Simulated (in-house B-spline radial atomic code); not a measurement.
# Xe²¹⁺: excited configurations

Wanted: excitation energies of Xe²¹⁺ as differences of total energies (ΔSCF).

Program: in-house B-spline radial atomic code version 1. Level of theory: Dirac-Hartree-Fock, average of configuration, Fermi nucleus, basis-set limit. These are calculated values, not measurements, unless marked.

## 1. The atom as given

| Property | Result |
| --- | --- |
| element | xenon (Z = 54) |
| charge | +21 |
| electrons | 33 |
| configuration | [Ar] 3d10 4s2 4p3 |
| Hamiltonian | Dirac-Coulomb |
| nucleus | Fermi, rms radius 4.786 fm |

Outer shells as boxes (Hund's rule):

[Ar] 3d10 4s2 4p3
```
[Ar] core
3d [↑↓][↑↓][↑↓][↑↓][↑↓]
4s [↑↓]
4p [↑ ][↑ ][↑ ]
```

The boxes draw the filling by Hund's rule, which heavy ions in jj coupling don't follow; these runs average over all states of the configuration.

Settings, as recorded:

```ini
Z = 54
electrons = 33.0
configuration = [Ar] 3d10 4s2 4p3
hamiltonian = dirac
method = hf
spin_polarised = False
nucleus = fermi
rms_radius = 4.7859
mass_number = 132
atomic_mass = 131.90415508346
speed_of_light = 137.035999084
```

The reference is known from an earlier run: -7256.042099 hartree in all. Up to eight levels, counted from the top:

| orbital | occupation | energy (eV) | <r> (bohr) |
| --- | --- | --- | --- |
| 3s1/2 | 2 | -1746.19 | 0.3014 |
| 3p1/2 | 2 | -1601.23 | 0.2919 |
| 3p3/2 | 4 | -1536.05 | 0.3027 |
| 3d3/2 | 4 | -1287.18 | 0.2731 |
| 3d5/2 | 6 | -1273.48 | 0.2766 |
| 4s1/2 | 2 | -721.07 | 0.6488 |
| 4p1/2 | 1 | -667.32 | 0.6576 |
| 4p3/2 | 2 | -650.40 | 0.6744 |

## 2. [Ar] 3d10 4s2 4p2 7f1

Changes to the settings of step 1:

```diff
@@ -2,3 +2,3 @@
 electrons = 33.0
-configuration = [Ar] 3d10 4s2 4p3
+configuration = [Ar] 3d10 4s2 4p2 7f1
 hamiltonian = dirac
```

The program writes no log. Results of the run, from its result record (rounded, main fields):

```text
{
  "status": "converged",
  "iterations": 9,
  "energy [hartree]": {"total": -7237.20380967, "kinetic": 7700.11907716, "nuclear": -16817.2075789, "coulomb": 2041.15393028, "exact_exchange": -161.269238211},
  "breit [hartree]": {"gaunt": 6.332317, "retardation": -0.646726, "frequency_dependence": -0.06383509},
  "qed [hartree]": {"self_energy": 4.395764, "uehling": -0.609682, "wichmann_kroll": 0.01442632},
  "recoil [hartree]": 0.02051736,
  "total_with_corrections [hartree]": -7227.76102844,
  "orbitals [hartree, bohr; first row names the columns]": [
    ["name", "occ", "eps", "<r>"],
    ["1s1/2", 2.0, -1301.2279, 0.026649],
    ["2s1/2", 2.0, -225.98535, 0.11385],
    ["2p1/2", 2.0, -213.27516, 0.096159],
    ["2p3/2", 4.0, -201.2683, 0.10188],
    ["3s1/2", 2.0, -65.263242, 0.30105],
    ["3p1/2", 2.0, -59.933787, 0.29161],
    ["3p3/2", 4.0, -57.532594, 0.30235],
    ["3d3/2", 4.0, -48.41908, 0.27259],
    ["3d5/2", 6.0, -47.913397, 0.27601],
    ["4s1/2", 2.0, -27.236979, 0.64439],
    ["4p1/2", 0.66667, -25.35126, 0.65207],
    ["4p3/2", 1.3333, -24.718463, 0.66853],
    ["7f5/2", 0.42857, -5.2573828, 2.8612],
    ["7f7/2", 0.57143, -5.2537742, 2.8636]
  ],
  "sum_r [bohr^k]": {"-1": 311.4343, "1": 11.49942, "2": 13.01668},
  "energy_minus_base [hartree]": 18.838289,
  "energy_minus_base_with_corrections [hartree]": 18.8220949
}
```

It took 1.5 s on 1 thread, shared host.

energy_minus_base is the energy less that of the reference run.

## 3. [Ar] 3d10 4s2 4p2 7g1

Changes to the settings of step 2:

```diff
@@ -2,3 +2,3 @@
 electrons = 33.0
-configuration = [Ar] 3d10 4s2 4p2 7f1
+configuration = [Ar] 3d10 4s2 4p2 7g1
 hamiltonian = dirac
```

Result record:

```text
{
  "status": "converged",
  "iterations": 9,
  "energy [hartree]": {"total": -7236.96305524, "kinetic": 7699.88674026, "nuclear": -16816.3105757, "coulomb": 2040.69503066, "exact_exchange": -161.23425047},
  "breit [hartree]": {"gaunt": 6.332094, "retardation": -0.6466363, "frequency_dependence": -0.06383841},
  "qed [hartree]": {"self_energy": 4.395811, "uehling": -0.6096868, "wichmann_kroll": 0.01442643},
  "recoil [hartree]": 0.02052267,
  "total_with_corrections [hartree]": -7227.52036357,
  "orbitals [hartree, bohr; first row names the columns]": [
    ["name", "occ", "eps", "<r>"],
    ["1s1/2", 2.0, -1301.2452, 0.026649],
    ["2s1/2", 2.0, -226.00491, 0.11385],
    ["2p1/2", 2.0, -213.29433, 0.096159],
    ["2p3/2", 4.0, -201.28759, 0.10188],
    ["3s1/2", 2.0, -65.276824, 0.30101],
    ["3p1/2", 2.0, -59.947613, 0.29157],
    ["3p3/2", 4.0, -57.545685, 0.30231],
    ["3d3/2", 4.0, -48.433488, 0.27253],
    ["3d5/2", 6.0, -47.927643, 0.27596],
    ["4s1/2", 2.0, -27.233156, 0.64427],
    ["4p1/2", 0.66667, -25.347522, 0.65193],
    ["4p3/2", 1.3333, -24.714398, 0.66839],
    ["7g7/2", 0.44444, -5.0150497, 2.826],
    ["7g9/2", 0.55556, -5.0140036, 2.8268]
  ],
  "sum_r [bohr^k]": {"-1": 311.4177, "1": 11.46191, "2": 12.79427},
  "energy_minus_base [hartree]": 19.0790435,
  "energy_minus_base_with_corrections [hartree]": 19.0627598
}
```

Wall time 1.5 s (1 thread, shared host).

## 4. Run with [Ne] 3s2 3p5 3d10 4s2 4p3 6g1

Changes to the settings of step 3:

```diff
@@ -2,3 +2,3 @@
 electrons = 33.0
-configuration = [Ar] 3d10 4s2 4p2 7g1
+configuration = [Ne] 3s2 3p5 3d10 4s2 4p3 6g1
 hamiltonian = dirac
```

Result record:

```text
{
  "status": "converged",
  "iterations": 9,
  "energy [hartree]": {"total": -7205.82106506, "kinetic": 7667.2062839, "nuclear": -16724.2495165, "coulomb": 2007.82641231, "exact_exchange": -156.604244768},
  "breit [hartree]": {"gaunt": 6.276491, "retardation": -0.6390462, "frequency_dependence": -0.0628399},
  "qed [hartree]": {"self_energy": 4.395876, "uehling": -0.6099409, "wichmann_kroll": 0.01443192},
  "recoil [hartree]": 0.02050041,
  "total_with_corrections [hartree]": -7196.42559307,
  "orbitals [hartree, bohr; first row names the columns]": [
    ["name", "occ", "eps", "<r>"],
    ["1s1/2", 2.0, -1302.8905, 0.026647],
    ["2s1/2", 2.0, -227.32409, 0.11378],
    ["2p1/2", 2.0, -214.64575, 0.096192],
    ["2p3/2", 4.0, -202.62329, 0.10191],
    ["3s1/2", 2.0, -65.881405, 0.29975],
    ["3p1/2", 1.6667, -60.794087, 0.28943],
    ["3p3/2", 3.3333, -58.369359, 0.29997],
    ["3d3/2", 4.0, -49.273749, 0.27027],
    ["3d5/2", 6.0, -48.762423, 0.27361],
    ["4s1/2", 2.0, -27.497337, 0.63864],
    ["4p1/2", 1.0, -25.506522, 0.64636],
    ["4p3/2", 2.0, -24.855284, 0.66277],
    ["6g7/2", 0.44444, -6.8539437, 1.9396],
    ["6g9/2", 0.55556, -6.8522624, 1.9404]
  ],
  "sum_r [bohr^k]": {"-1": 309.7129, "1": 10.87466, "2": 8.319086},
  "energy_minus_base [hartree]": 50.2210336,
  "energy_minus_base_with_corrections [hartree]": 50.1575303
}
```

It took 1.5 s on 1 thread, shared host.

## 5. [Ar] 3d9 4s2 4p3 5f1

Changes to the settings of step 4:

```diff
@@ -2,3 +2,3 @@
 electrons = 33.0
-configuration = [Ne] 3s2 3p5 3d10 4s2 4p3 6g1
+configuration = [Ar] 3d9 4s2 4p3 5f1
 hamiltonian = dirac
```

Result record:

```text
{
  "status": "converged",
  "iterations": 9,
  "energy [hartree]": {"total": -7219.905172, "kinetic": 7684.00580964, "nuclear": -16761.6736936, "coulomb": 2015.215477, "exact_exchange": -157.452765006},
  "breit [hartree]": {"gaunt": 6.324427, "retardation": -0.6467451, "frequency_dependence": -0.06437004},
  "qed [hartree]": {"self_energy": 4.399044, "uehling": -0.6099794, "wichmann_kroll": 0.01443355},
  "recoil [hartree]": 0.02055424,
  "total_with_corrections [hartree]": -7210.46780767,
  "orbitals [hartree, bohr; first row names the columns]": [
    ["name", "occ", "eps", "<r>"],
    ["1s1/2", 2.0, -1302.3338, 0.02665],
    ["2s1/2", 2.0, -227.1613, 0.1138],
    ["2p1/2", 2.0, -214.45668, 0.096103],
    ["2p3/2", 4.0, -202.44614, 0.10181],
    ["3s1/2", 2.0, -65.826555, 0.29949],
    ["3p1/2", 2.0, -60.508585, 0.28978],
    ["3p3/2", 4.0, -58.074053, 0.30039],
    ["3d3/2", 3.6, -49.166755, 0.26992],
    ["3d5/2", 5.4, -48.651856, 0.27327],
    ["4s1/2", 2.0, -27.272975, 0.63913],
    ["4p1/2", 1.0, -25.288521, 0.64633],
    ["4p3/2", 2.0, -24.639449, 0.66276],
    ["5f5/2", 0.42857, -10.660038, 1.2685],
    ["5f7/2", 0.57143, -10.649865, 1.2702]
  ],
  "sum_r [bohr^k]": {"-1": 310.4059, "1": 10.22736, "2": 5.91917},
  "energy_minus_base [hartree]": 36.1369267,
  "energy_minus_base_with_corrections [hartree]": 36.1153157
}
```

Run time: 1.3 s. Hardware: 1 thread, shared host.

## 6. Run with [Ar] 3d10 4s1 4p3 6s1

Changes to the settings of step 5:

```diff
@@ -2,3 +2,3 @@
 electrons = 33.0
-configuration = [Ar] 3d9 4s2 4p3 5f1
+configuration = [Ar] 3d10 4s1 4p3 6s1
 hamiltonian = dirac
```

Result record:

```text
{
  "status": "converged",
  "iterations": 12,
  "energy [hartree]": {"total": -7238.93855436, "kinetic": 7701.06161393, "nuclear": -16826.3278776, "coulomb": 2046.68805956, "exact_exchange": -160.360350252},
  "breit [hartree]": {"gaunt": 6.340326, "retardation": -0.6488685, "frequency_dependence": -0.06434275},
  "qed [hartree]": {"self_energy": 4.385735, "uehling": -0.6082981, "wichmann_kroll": 0.01439419},
  "recoil [hartree]": 0.02048678,
  "total_with_corrections [hartree]": -7229.49912204,
  "orbitals [hartree, bohr; first row names the columns]": [
    ["name", "occ", "eps", "<r>"],
    ["1s1/2", 2.0, -1300.9701, 0.02665],
    ["2s1/2", 2.0, -225.75144, 0.11388],
    ["2p1/2", 2.0, -213.05623, 0.096163],
    ["2p3/2", 4.0, -201.05144, 0.10188],
    ["3s1/2", 2.0, -65.045597, 0.30153],
    ["3p1/2", 2.0, -59.754614, 0.29159],
    ["3p3/2", 4.0, -57.353631, 0.30232],
    ["3d3/2", 4.0, -48.231692, 0.27262],
    ["3d5/2", 6.0, -47.726163, 0.27604],
    ["4s1/2", 1.0, -26.919862, 0.64341],
    ["4p1/2", 1.0, -25.071913, 0.65262],
    ["4p3/2", 2.0, -24.437292, 0.66934],
    ["6s1/2", 1.0, -9.6844645, 1.7709]
  ],
  "sum_r [bohr^k]": {"-1": 311.6032, "1": 10.42877, "2": 7.265962},
  "energy_minus_base [hartree]": 17.1035443,
  "energy_minus_base_with_corrections [hartree]": 17.0840013
}
```

Run time: 1.4 s. Hardware: 1 thread, shared host.

## 7. Energies above the reference

| net move | configuration | energy above the reference (eV) | with Breit, QED, recoil (eV) | largest <r> (bohr) |
| --- | --- | --- | --- | --- |
| 4s → 6s | [Ar] 3d10 4s1 4p3 6s1 | 465.41 | 464.88 | 1.77 |
| 4p → 7f | [Ar] 3d10 4s2 4p2 7f1 | 512.62 | 512.18 | 2.86 |
| 4p → 7g | [Ar] 3d10 4s2 4p2 7g1 | 519.17 | 518.72 | 2.83 |
| 3d → 5f | [Ar] 3d9 4s2 4p3 5f1 | 983.34 | 982.75 | 1.27 |
| 3p → 6g | [Ne] 3s2 3p5 3d10 4s2 4p3 6g1 | 1366.58 | 1364.86 | 1.94 |

Quantum defects of the promoted electron, δ = n − ζ/√(−2ε) with ζ = 22 and ε its orbital energy in hartree:

| promotion | δ |
| --- | --- |
| 4s → 6s | 1.001 |
| 4p → 7f | 0.214 |
| 4p → 7g | 0.053 |
| 3d → 5f | 0.234 |
| 3p → 6g | 0.058 |

The energies run from 465.41 eV (4s → 6s) to 1366.58 eV (3p → 6g). Koopmans' estimate of the ionisation threshold is 650.40 eV; 2 configurations exceed it by over 2 % and could autoionise. Two partly filled shells share a symmetry and can mix in the average, which may lower the energy, for: 4s → 6s; 3p → 6g. These are averages over configurations, without correlation, not spectroscopic levels.
